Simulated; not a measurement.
# O on a Si(100) slab cut from the P6_3/mmc phase: a line through an energy map

How does the energy of O on a Si(100) slab cut from the P6_3/mmc phase (8 atoms of substrate and one adsorbate in a 1 × 1 cell) vary with position of O9 along the second surface vector, from above Si7, at position of O9 along the first surface vector, from above Si7 = 0.333?

Computed with an electronic-structure code (DFT PBE+D3(BJ), scalar-relativistic, plane waves, PAW, unless a step's input says otherwise).

**1. The system as given**

Symmetry: P1, No. 1, triclinic system. The conventional cell has a = 3.816 Å, b = 6.313 Å, c = 21.232 Å, α = 90.00°, β = 90.00°, γ = 90.00°. Si (site symmetry 1) has 3 Si at 2.34 to 2.36 Å as nearest neighbours. Si (site symmetry 1) is surrounded by 4 Si at 2.34 to 2.36 Å. Around Si (site symmetry 1) lie 4 Si at 2.29 to 2.36 Å. Si (site symmetry 1) is surrounded by 3 Si at 2.23 to 2.29 Å. Only part of the 9 independent sites is listed.

Coordinates:

```cif
data_structure
_symmetry_space_group_name_H-M 'P1'
_symmetry_Int_Tables_number 1
_cell_length_a 3.8155
_cell_length_b 6.3129
_cell_length_c 21.2319
_cell_angle_alpha 90.000
_cell_angle_beta 90.000
_cell_angle_gamma 90.000
_cell_volume 511.41
loop_
_atom_site_label
_atom_site_type_symbol
_atom_site_symmetry_multiplicity
_atom_site_Wyckoff_symbol
_atom_site_fract_x
_atom_site_fract_y
_atom_site_fract_z
_atom_site_occupancy
Si1 Si 1 a 0.00000 0.93690 0.18840 1
Si2 Si 1 a 0.00000 0.56310 0.18840 1
Si3 Si 1 a 0.50000 0.43690 0.24027 1
Si4 Si 1 a 0.50000 0.06310 0.24027 1
Si5 Si 1 a 0.50000 0.93327 0.34466 1
Si6 Si 1 a 0.50000 0.56673 0.34466 1
Si7 Si 1 a 0.00000 0.42663 0.38771 1
Si8 Si 1 a 0.00000 0.07337 0.38771 1
O1 O 1 a 0.33333 0.42663 0.52901 1
```

This is the geometry of the first run shown, built on a cell relaxed beforehand with the same method.

**2. Plan of the line**

Atoms count from 1 in the order of the input.

O is moved over the surface cell at a fixed height above a rigid substrate; the origin of the map has the adsorbate above Si7; the height is held at 3.00 Å.

- position of O9 along the first surface vector, from above Si7: 6 values from 0.000 to 0.833, periodic
- position of O9 along the second surface vector, from above Si7: 6 values from 0.000 to 0.833, periodic

Nothing else is relaxed. Points are written as (first, second).

The two vectors of the plane (Å): (3.816, 0.000, 0.000); (0.000, 6.313, 0.000).

**3. Grid point (2/6, 0/6) of the map's two axes**

A dipole layer in the vacuum cancels the field that periodic copies would set up if the slab's two faces differ.

input.yaml

```yaml
crystal:
  lattice:
    - [3.8155170162, 0.0, 0.0]
    - [0.0, 6.3129357571, 0.0]
    - [0.0, 0.0, 21.2318711493]
  atoms:
    - { symbol: Si, position: [0.0, 0.9369021391, 0.188396019] }
    - { symbol: Si, position: [0.0, 0.5630978609, 0.188396019] }
    - { symbol: Si, position: [0.5, 0.4369021391, 0.240272977] }
    - { symbol: Si, position: [0.5, 0.0630978609, 0.240272977] }
    - { symbol: Si, position: [0.5, 0.9332664458, 0.3446595289] }
    - { symbol: Si, position: [0.5, 0.5667335542, 0.3446595289] }
    - { symbol: Si, position: [0.0, 0.4266292824, 0.3877129383] }
    - { symbol: Si, position: [0.0, 0.0733707176, 0.3877129383] }
    - { symbol: O, position: [0.3333333333, 0.4266292824, 0.5290099526], spin: 2.0 }
basis:
  ecutwfc: 420
kpoints:
  mp_grid: { grid: [7, 4, 1] }
hamiltonian:
  xc: pbe
  pseudopotentials: { kind: paw, paw: { folder: soft_1 } }
  dispersion: d3bj
scf:
  occupations: { method: gaussian, width: 0.05 }
output:
  forces: true
  eigenvalues: true
  populations: true
magnetization:
  spin_polarized: true
efield:
  axis: 3
  dipole_correction: true
  ramp_width: 0.04
```

Launch:

```console
$ dft run input.yaml --threads 1 --pin off --max-ram 3072MiB --backend cpu --events-out ev --progress --plain --runs-dir out
```

Log:

```text
Warning: RAYON_NUM_THREADS=1 ignored (pool sized by the plan → 1); use --threads N
Engine: dft, x86_64-unknown-linux-gnu
Pseudopotentials: kind: paw
Pseudopotential: Si, paw, valence charge 4, recommended cutoff 420 eV (normal), <dir>
Pseudopotential: O, paw, valence charge 6, recommended cutoff 420 eV (normal), <dir>
Functional definition: PBE
  parameter kappa = 0.804
  parameter beta = 0.06672455060314922
  exchange = pbe_x(kappa = kappa, mu = beta*pi^2/3)
  correlation = pbe_c(beta = beta)
Crystal: 9 atoms, lattice volume = 511.414 Å³
Basis set: ecut = 420 eV, 10035 PW (Γ), exchange–correlation on 54×90×288 points (8 copies of the dense FFT grid, shifted against one another)
Bands: 29, of which v1, the nominal top of the filled ones, is band 19 counted from 1 (18 counted from 0)
Symmetry: 1 space group operations
k-points: 15 of 28 (time reversal used)
Non-local potential: Si, projectors of the file, l = 0: 2, l = 1: 2, l = 2: 1
Non-local potential: O, projectors of the file, l = 0: 2, l = 1: 2, l = 2: 1
PAW form: soft (Blöchl's): semilocal exchange-correlation on the pseudo side does not see the compensation charge
PAW one-centre angular grid: Si, 110 points (default); XC on 64 Gauss nodes
PAW one-centre angular grid: O, 110 points (default); XC on 64 Gauss nodes
Starting moments: Σ|m| = 2 μB on 1 of 9 sites
Initial wavefunctions: pseudopotential atomic-orbital guess
Functional: x = pbe(κ = 0.804, μ = 0.2195149727645171), c = pbe(β = 0.06672455060314922)
SCF iter   1: F=—  HF=-5649.165769 eV  |F-HF|=—  |Δ(HF+E_count)|=         —  Δρ=5.09e-2 (↑1.37e-2 ↓5.09e-2)  dr2=4.77e1  dr2_m=2.66e0  M=0.163 μB ∫|m|=0.475 μB  β_m=0.30  ethr=3.10e-3  p=-0.000 e·Å  D=-2.48e-8 V/Å  ΔV_dip=0.00 eV  dr2_dipole=1.77e1  V_vac-E_F(+/−)=6.89/6.89 eV  ⟨swp⟩=12.4  Hψ=6883  notcnv=0  defer=13
efield: sawtooth ramp at fractional position 0.8387 (placed from the atoms, in the widest stretch of the axis that holds none; the zero of the levels goes with the place), width 0.0400; the density the first Hamiltonian is built on has a dipole p = -0.000 e·Å; the dipole correction subtracts the counter field D = -2.48e-8 V/Å, which shifts the + side's vacuum level by +0.00 eV against the − side's; the planar-averaged density in the ramp window peaks in size at 6.0e-8 e/Å³
preconditioner: auto → LDOS  [metal: Δε(μ)=0.018 eV  Ē_g=7.287 eV  σ=0.050 eV  W_gap=0.21  n_scr=38 (ndim 8)  ℏωp=9.9 eV  f_vac=0.538  D(μ)=4.71/eV (n_scr^D=18)]
spin=Collinear: LDOS preconditioning applied to the charge; magnetization (m = ρ↑ − ρ↓) channel mixes plain (no charge-response kernel on spin).
SCF iter   2: F=—  HF=-5647.225295 eV  |F-HF|=—  |Δ(HF+E_count)|=    1.94e0  Δρ=1.80e-2 (↑1.12e-2 ↓1.80e-2)  dr2=2.63e0  dr2_m=2.85e-1  M=1.663 μB ∫|m|=1.835 μB  β_m=1.00  ethr=3.10e-3  p=-0.190 e·Å  D=-6.71e-2 V/Å  ΔV_dip=1.42 eV  dr2_dipole=5.29e-2  V_vac-E_F(+/−)=7.32/5.90 eV  ⟨swp⟩=2.1  Hψ=1616  notcnv=0  defer=86  κ⁻¹=1.0e0(r=1)
SCF iter   3: F=—  HF=-5647.087025 eV  |F-HF|=—  |Δ(HF+E_count)|=   1.38e-1  Δρ=1.52e-2 (↑8.68e-3 ↓1.52e-2)  dr2=3.24e0  dr2_m=1.49e-1  M=2.041 μB ∫|m|=2.183 μB  β_m=1.00  ethr=3.10e-3  p=-0.239 e·Å  D=-8.47e-2 V/Å  ΔV_dip=1.80 eV  dr2_dipole=4.19e-1  V_vac-E_F(+/−)=7.23/5.43 eV  ⟨swp⟩=2.1  Hψ=1503  notcnv=0  defer=100  κ⁻¹=4.1e-3(r=2)
SCF iter   4: F=—  HF=-5646.765831 eV  |F-HF|=—  |Δ(HF+E_count)|=   3.21e-1  Δρ=5.09e-3 (↑4.24e-3 ↓5.09e-3)  dr2=2.50e-1  dr2_m=4.91e-2  M=1.810 μB ∫|m|=1.958 μB  β_m=0.30  ethr=3.10e-3  p=-0.230 e·Å  D=-8.15e-2 V/Å  ΔV_dip=1.73 eV  dr2_dipole=1.18e-2  V_vac-E_F(+/−)=6.77/5.04 eV  ⟨swp⟩=3.0  Hψ=1530  notcnv=0  defer=100  κ⁻¹=1.5e-3(r=3)
SCF iter   5: F=—  HF=-5646.850122 eV  |F-HF|=—  |Δ(HF+E_count)|=   8.43e-2  Δρ=9.98e-3 (↑3.07e-3 ↓9.98e-3)  dr2=6.60e-1  dr2_m=1.46e-1  M=1.504 μB ∫|m|=1.714 μB  β_m=0.30  ethr=6.57e-4  p=-0.236 e·Å  D=-8.35e-2 V/Å  ΔV_dip=1.77 eV  dr2_dipole=1.85e-1  V_vac-E_F(+/−)=6.74/4.97 eV  ⟨swp⟩=2.2  Hψ=1232  notcnv=0  defer=104  κ⁻¹=2.8e-4(r=4)
SCF iter   6: F=—  HF=-5646.883709 eV  |F-HF|=—  |Δ(HF+E_count)|=   3.36e-2  Δρ=2.47e-3 (↑1.45e-3 ↓2.47e-3)  dr2=3.89e-2  dr2_m=1.17e-2  M=1.753 μB ∫|m|=1.904 μB  β_m=1.00  ethr=6.57e-4  p=-0.281 e·Å  D=-9.93e-2 V/Å  ΔV_dip=2.11 eV  dr2_dipole=4.23e-3  V_vac-E_F(+/−)=6.92/4.81 eV  ⟨swp⟩=2.0  Hψ=1195  notcnv=0  defer=104  κ⁻¹=1.6e-4(r=5)
SCF iter   7: F=—  HF=-5646.913021 eV  |F-HF|=—  |Δ(HF+E_count)|=   2.93e-2  Δρ=1.90e-3 (↑8.93e-4 ↓1.90e-3)  dr2=7.11e-2  dr2_m=2.66e-3  M=1.806 μB ∫|m|=1.944 μB  β_m=1.00  ethr=1.02e-4  p=-0.302 e·Å  D=-1.07e-1 V/Å  ΔV_dip=2.27 eV  dr2_dipole=2.32e-2  V_vac-E_F(+/−)=7.00/4.73 eV  ⟨swp⟩=2.0  Hψ=1573  notcnv=0  defer=106  κ⁻¹=2.1e-5(r=6)
SCF iter   8: F=—  HF=-5646.921129 eV  |F-HF|=—  |Δ(HF+E_count)|=   8.11e-3  Δρ=1.50e-3 (↑1.00e-3 ↓1.50e-3)  dr2=7.33e-2  dr2_m=9.52e-4  M=1.826 μB ∫|m|=1.962 μB  β_m=1.00  ethr=1.02e-4  p=-0.303 e·Å  D=-1.07e-1 V/Å  ΔV_dip=2.28 eV  dr2_dipole=2.64e-2  V_vac-E_F(+/−)=6.98/4.71 eV  ⟨swp⟩=2.0  Hψ=804  notcnv=0  defer=106  κ⁻¹=5.0e-6(r=7)
SCF iter   9: F=—  HF=-5646.923703 eV  |F-HF|=—  |Δ(HF+E_count)|=   2.57e-3  Δρ=8.56e-4 (↑8.56e-4 ↓7.94e-4)  dr2=2.21e-3  dr2_m=2.92e-3  M=1.768 μB ∫|m|=1.913 μB  β_m=0.30  ethr=1.02e-4  p=-0.297 e·Å  D=-1.05e-1 V/Å  ΔV_dip=2.23 eV  dr2_dipole=8.03e-4  V_vac-E_F(+/−)=6.93/4.70 eV  ⟨swp⟩=1.5  Hψ=788  notcnv=0  defer=106  κ⁻¹=9.9e-7(r=8)
SCF iter  10: F=—  HF=-5646.928723 eV  |F-HF|=—  |Δ(HF+E_count)|=   5.02e-3  Δρ=2.13e-3 (↑6.71e-4 ↓2.13e-3)  dr2=3.33e-2  dr2_m=8.47e-3  M=1.690 μB ∫|m|=1.855 μB  β_m=0.30  ethr=5.82e-6  p=-0.294 e·Å  D=-1.04e-1 V/Å  ΔV_dip=2.21 eV  dr2_dipole=1.04e-2  V_vac-E_F(+/−)=6.92/4.71 eV  ⟨swp⟩=2.0  Hψ=1482  notcnv=0  defer=106  κ⁻¹=1.1e-5(r=8)
[... 3 lines left out ...]
spin-set hold released at iteration 12 (site moments contracting): the magnetisation degrees of freedom join the quasi-Newton model from the next iteration; the mixer history was flushed
[... 1 line left out ...]
density mixer auto → msr1: a metal under ldos (density of states about μ 0.89 of a free-electron gas's, 38 screened modes)
[... 21 lines left out ...]
SCF iter  35: F=-5646.949675 eV  HF=-5646.949671 eV  |F-HF|=4.46e-6  |Δ(HF+E_count)|=   1.01e-5  Δρ=2.21e-4 (↑1.48e-5 ↓2.21e-4)  dr2=1.01e-4  dr2_m=6.01e-5  M=1.626 μB ∫|m|=2.032 μB  β_m=0.92  ethr=5.89e-8  p=-0.300 e·Å  D=-1.06e-1 V/Å  ΔV_dip=2.25 eV  dr2_dipole=1.20e-5  V_vac-E_F(+/−)=6.95/4.70 eV  ⟨swp⟩=3.1  Hψ=1917  notcnv=0  defer=106  recentre
SCF iter  36: F=-5646.949691 eV  HF=-5646.949690 eV  |F-HF|=1.55e-6  |Δ(HF+E_count)|=   1.92e-5  Δρ=1.65e-4 (↑1.54e-5 ↓1.65e-4)  dr2=5.89e-5  dr2_m=3.16e-5  M=1.626 μB ∫|m|=2.028 μB  β_m=0.78  ethr=5.89e-8  p=-0.300 e·Å  D=-1.06e-1 V/Å  ΔV_dip=2.25 eV  dr2_dipole=4.55e-6  V_vac-E_F(+/−)=6.95/4.70 eV  ⟨swp⟩=3.2  Hψ=1898  notcnv=0  defer=106
SCF iter  37: F=-5646.949676 eV  HF=-5646.949734 eV  |F-HF|=5.77e-5  |Δ(HF+E_count)|=   4.42e-5  Δρ=9.10e-5 (↑9.86e-6 ↓9.10e-5)  dr2=5.81e-5  dr2_m=9.50e-6  M=1.625 μB ∫|m|=2.029 μB  β_m=0.89  ethr=5.89e-8  p=-0.299 e·Å  D=-1.06e-1 V/Å  ΔV_dip=2.25 eV  dr2_dipole=1.64e-5  V_vac-E_F(+/−)=6.95/4.70 eV  ⟨swp⟩=2.5  Hψ=1440  notcnv=0  defer=106
SCF iter  38: F=-5646.949702 eV  HF=-5646.949750 eV  |F-HF|=4.79e-5  |Δ(HF+E_count)|=   1.62e-5  Δρ=6.56e-5 (↑1.04e-5 ↓6.56e-5)  dr2=4.49e-5  dr2_m=4.68e-6  M=1.625 μB ∫|m|=2.032 μB  β_m=0.94  ethr=5.89e-8  p=-0.300 e·Å  D=-1.06e-1 V/Å  ΔV_dip=2.25 eV  dr2_dipole=1.22e-5  V_vac-E_F(+/−)=6.95/4.70 eV  ⟨swp⟩=2.5  Hψ=1443  notcnv=0  defer=106
SCF iter  39: F=-5646.949744 eV  HF=-5646.949753 eV  |F-HF|=8.92e-6  |Δ(HF+E_count)|=   2.61e-6  Δρ=4.97e-5 (↑9.87e-6 ↓4.97e-5)  dr2=1.40e-5  dr2_m=2.71e-6  M=1.626 μB ∫|m|=2.036 μB  β_m=0.57  ethr=5.89e-8  p=-0.300 e·Å  D=-1.06e-1 V/Å  ΔV_dip=2.25 eV  dr2_dipole=2.54e-6  V_vac-E_F(+/−)=6.95/4.70 eV  ⟨swp⟩=2.2  Hψ=1340  notcnv=0  defer=106
SCF iter  40: F=-5646.949757 eV  HF=-5646.949759 eV  |F-HF|=2.29e-6  |Δ(HF+E_count)|=   6.73e-6  Δρ=2.63e-5 (↑5.14e-6 ↓2.63e-5)  dr2=3.38e-6  dr2_m=1.01e-6  M=1.626 μB ∫|m|=2.039 μB  β_m=0.95  ethr=3.68e-8  p=-0.300 e·Å  D=-1.06e-1 V/Å  ΔV_dip=2.25 eV  dr2_dipole=9.69e-7  V_vac-E_F(+/−)=6.95/4.70 eV  ⟨swp⟩=2.7  Hψ=1535  notcnv=0  defer=106
SCF iter  41: F=-5646.949757 eV  HF=-5646.949761 eV  |F-HF|=3.80e-6  |Δ(HF+E_count)|=   1.40e-6  Δρ=1.82e-5 (↑4.00e-6 ↓1.82e-5)  dr2=3.66e-6  dr2_m=4.10e-7  M=1.626 μB ∫|m|=2.039 μB  β_m=0.95  ethr=8.88e-9  p=-0.300 e·Å  D=-1.06e-1 V/Å  ΔV_dip=2.25 eV  dr2_dipole=9.40e-7  V_vac-E_F(+/−)=6.95/4.70 eV  ⟨swp⟩=2.1  Hψ=1275  notcnv=0  defer=106
SCF iter  42: F=-5646.949761 eV  HF=-5646.949761 eV  |F-HF|=5.86e-8  |Δ(HF+E_count)|=   1.90e-7  Δρ=4.61e-6 (↑2.20e-6 ↓4.61e-6)  dr2=1.22e-7  dr2_m=4.23e-8  M=1.626 μB ∫|m|=2.038 μB  β_m=0.97  ethr=8.88e-9  p=-0.300 e·Å  D=-1.06e-1 V/Å  ΔV_dip=2.25 eV  dr2_dipole=3.93e-8  V_vac-E_F(+/−)=6.95/4.70 eV  ⟨swp⟩=2.1  Hψ=1313  notcnv=0  defer=106
SCF iter  43: F=-5646.949761 eV  HF=-5646.949761 eV  |F-HF|=6.61e-8  |Δ(HF+E_count)|=   3.44e-7  Δρ=3.00e-6 (↑1.74e-6 ↓3.00e-6)  dr2=9.20e-8  dr2_m=1.98e-8  M=1.626 μB ∫|m|=2.039 μB  β_m=0.99  ethr=2.63e-10  p=-0.300 e·Å  D=-1.06e-1 V/Å  ΔV_dip=2.25 eV  dr2_dipole=2.87e-8  V_vac-E_F(+/−)=6.95/4.70 eV  ⟨swp⟩=17.9  Hψ=6534  notcnv=0
SCF iter  44: F=-5646.949761 eV  HF=-5646.949761 eV  |F-HF|=2.20e-8  |Δ(HF+E_count)|=   1.12e-7  Δρ=1.37e-6 (↑1.37e-6 ↓1.33e-6)  dr2=5.94e-9  dr2_m=7.67e-9  M=1.626 μB ∫|m|=2.039 μB  ethr=2.42e-10  p=-0.300 e·Å  D=-1.06e-1 V/Å  ΔV_dip=2.25 eV  dr2_dipole=1.54e-10  V_vac-E_F(+/−)=6.95/4.70 eV  ⟨swp⟩=5.6  Hψ=3255  notcnv=0
SCF 1 converged in 44 iterations: F = -5646.949761 eV  dr2 = 5.94e-9
at 5 of the mixer's solves, the last at iteration 34, it left a direction of its history that read negative out of its fit and stepped the other way along it
SCF converged after 44 iterations
Magnetization: 1.6258 μB (19.8129 up, 18.1871 down)
Absolute magnetization: 2.0405 μB (∫|ρ↑−ρ↓|, with the PAW one-centre terms)
Spin contamination: 0.2160 ħ² per cell (⟨S²⟩ above its minimum at these occupations)
Per-site moments (μB) at R_I (Å): [(-0.01506372555285408, 0.9662894392582477), (-0.016985958404233416, 0.9662894392582477), (-0.0061268817116633, 0.9662894392582477), (0.0010694979471921541, 0.9662894392582477), (-0.002352294983710947, 0.9458234923736633), (-0.0018338148641661829, 0.9458234923736633), (-0.016128318774492723, 0.9199156829064458), (0.019328832620358196, 0.9199156829064458), (1.7076362050173512, 1.3441155660295714)]
Free energy (F): -5646.949761 eV
Harris-Foulkes:  -5646.949761 eV  (|F-HF|=2.20e-8)
Internal energy: -5646.945144 eV  (E = F + TS)
E sigma→0 (E₀):  -5646.947452 eV
Entropy (-TS):   -0.004617 eV (-0.513 meV/atom)
Fermi energy:    -1.921391 eV
Dipole field:    D = -0.106050 V/Å  (p = -0.299723 e·Å, saw-weighted, corrected)
Work function:   Φ+ = 6.9498 eV   Φ− = 4.6982 eV
Levels:          The Fermi level and band energies are counted from a zero that moves with the ramp; work functions are not
--- Per-component energies (eV) ---
  E_band       = -268.715976
  E_kinetic    = 477.682932
  E_local      = -7795.665227  (includes V_loc(G=0)·N_el)
  E_nonlocal   = 236.494418
  E_hartree    = 3665.410039
  E_xc         = -515.424126
  E_vxc        = -462.309710  (∫ρ·V_xc dr)
  E_paw        = -4252.761207  (= ΣΔE_a)
  E_vpaw       = -53.139981  (= ΣTr[D̂ρ^β])
  E_aug_tail   = 0.001016  (compensation charges beyond the density's cutoff)
  E_efield     = 0.015893  (sawtooth field / dipole correction)
  E_vefield    = -2.598847  (∫n·V_field dr)
  E_ewald      = 2539.450877
  E_disp       = -2.149760  (pairwise vdW)
  E_smearing   = -0.004617  (= −TS)
  E_closure    = 0.000000  (closes the sum)
  Σ components = -5646.949761   (vs F -5646.949761, Δ=0.00e0)
--- Forces (eV/Å), atoms counted from 1 ---
  atom   1  Si     0.00056299    -0.74189557     0.60916446
  atom   2  Si     0.01331249     0.72743523     0.58077484
  atom   3  Si     0.01050969    -0.00348911    -0.57753009
  atom   4  Si    -0.00247929     0.02282151    -0.60956846
  atom   5  Si     0.00146527     0.00560025     0.06191856
  atom   6  Si    -0.02933544     0.02918961     0.04483277
  atom   7  Si     0.16599554     0.06537008     0.48245457
  atom   8  Si     0.00348153    -0.09294881     0.03021966
  atom   9  O     -0.16350451    -0.01209061    -0.62225365
  max |Σ_I F_I| component: 1.27e-5 eV/Å
--- Band table (eV; the first three rows and the last of 30) ---
  k-point 0 ↑: bands = ["-19.5304", "-13.6171", "-12.2926", "-11.2483", "-9.8455", "-9.2001", "-8.7774", "-6.2213", "-5.7424", "-5.3562", "-4.8715", "-4.6133", "-4.3020", "-3.6255", "-3.5912", "-3.1099", "-2.9890", "-2.7714", "-2.0517", "-1.7604", "-1.5427", "-0.6979", "-0.2158", "0.3194", "1.1267", "1.1372", "1.1758", "1.3145", "1.5118"]
  k-point 1 ↑: bands = ["-19.5304", "-13.4148", "-12.0988", "-11.9164", "-10.6356", "-8.3796", "-7.8716", "-6.4074", "-5.6475", "-5.3489", "-4.8511", "-4.4489", "-4.0341", "-3.8966", "-3.5522", "-3.4563", "-3.3436", "-2.9364", "-2.3963", "-2.0174", "-1.4798", "-0.5446", "-0.2723", "-0.1744", "0.4670", "0.9932", "1.2702", "1.6383", "2.0369"]
  k-point 2 ↑: bands = ["-19.5304", "-12.8633", "-12.7776", "-11.5756", "-11.4680", "-7.5148", "-7.3957", "-5.9916", "-5.9619", "-5.3409", "-4.8350", "-4.2977", "-4.2355", "-4.0226", "-3.9393", "-3.6062", "-3.0278", "-2.9837", "-2.9654", "-2.7942", "-1.1265", "-0.7533", "-0.0478", "0.1186", "0.3006", "0.5828", "1.2227", "1.3378", "2.5407"]
  k-point 14 ↓: bands = ["-16.4964", "-11.9681", "-10.7939", "-10.6129", "-10.3470", "-9.0359", "-8.6278", "-8.4049", "-7.3863", "-5.7581", "-5.5288", "-4.9390", "-4.5682", "-4.0945", "-4.0066", "-2.9442", "-2.6451", "-2.3551", "-2.1257", "-1.7136", "-1.4075", "-0.9196", "0.1310", "0.7716", "0.9118", "1.4852", "1.5969", "2.0159", "2.1165"]
--- Löwdin populations: 9 sites ---
  site symbol       q [e]    m [muB]
     0     Si      3.9773    -0.0474
     1     Si      3.9836    -0.0472
     2     Si      3.9296    -0.0122
     3     Si      3.9266     0.0021
     4     Si      3.9213    -0.0097
     5     Si      3.9159     0.0007
     6     Si      3.8400    -0.0838
     7     Si      3.8875     0.0679
     8      O      6.1853     1.7581
  spilling = 0.011392 (of n_electrons = 38.000000)
```

Wall time 70 s (1 thread of Intel Xeon 6975P-C (Granite Rapids), shared host); peak memory 0.8 GiB.

Read from this run: work function 6.95 eV (top face), 4.70 eV (bottom face); dipole along +c -0.300 e·Å per cell.

(Continued in part 2 of 4.)
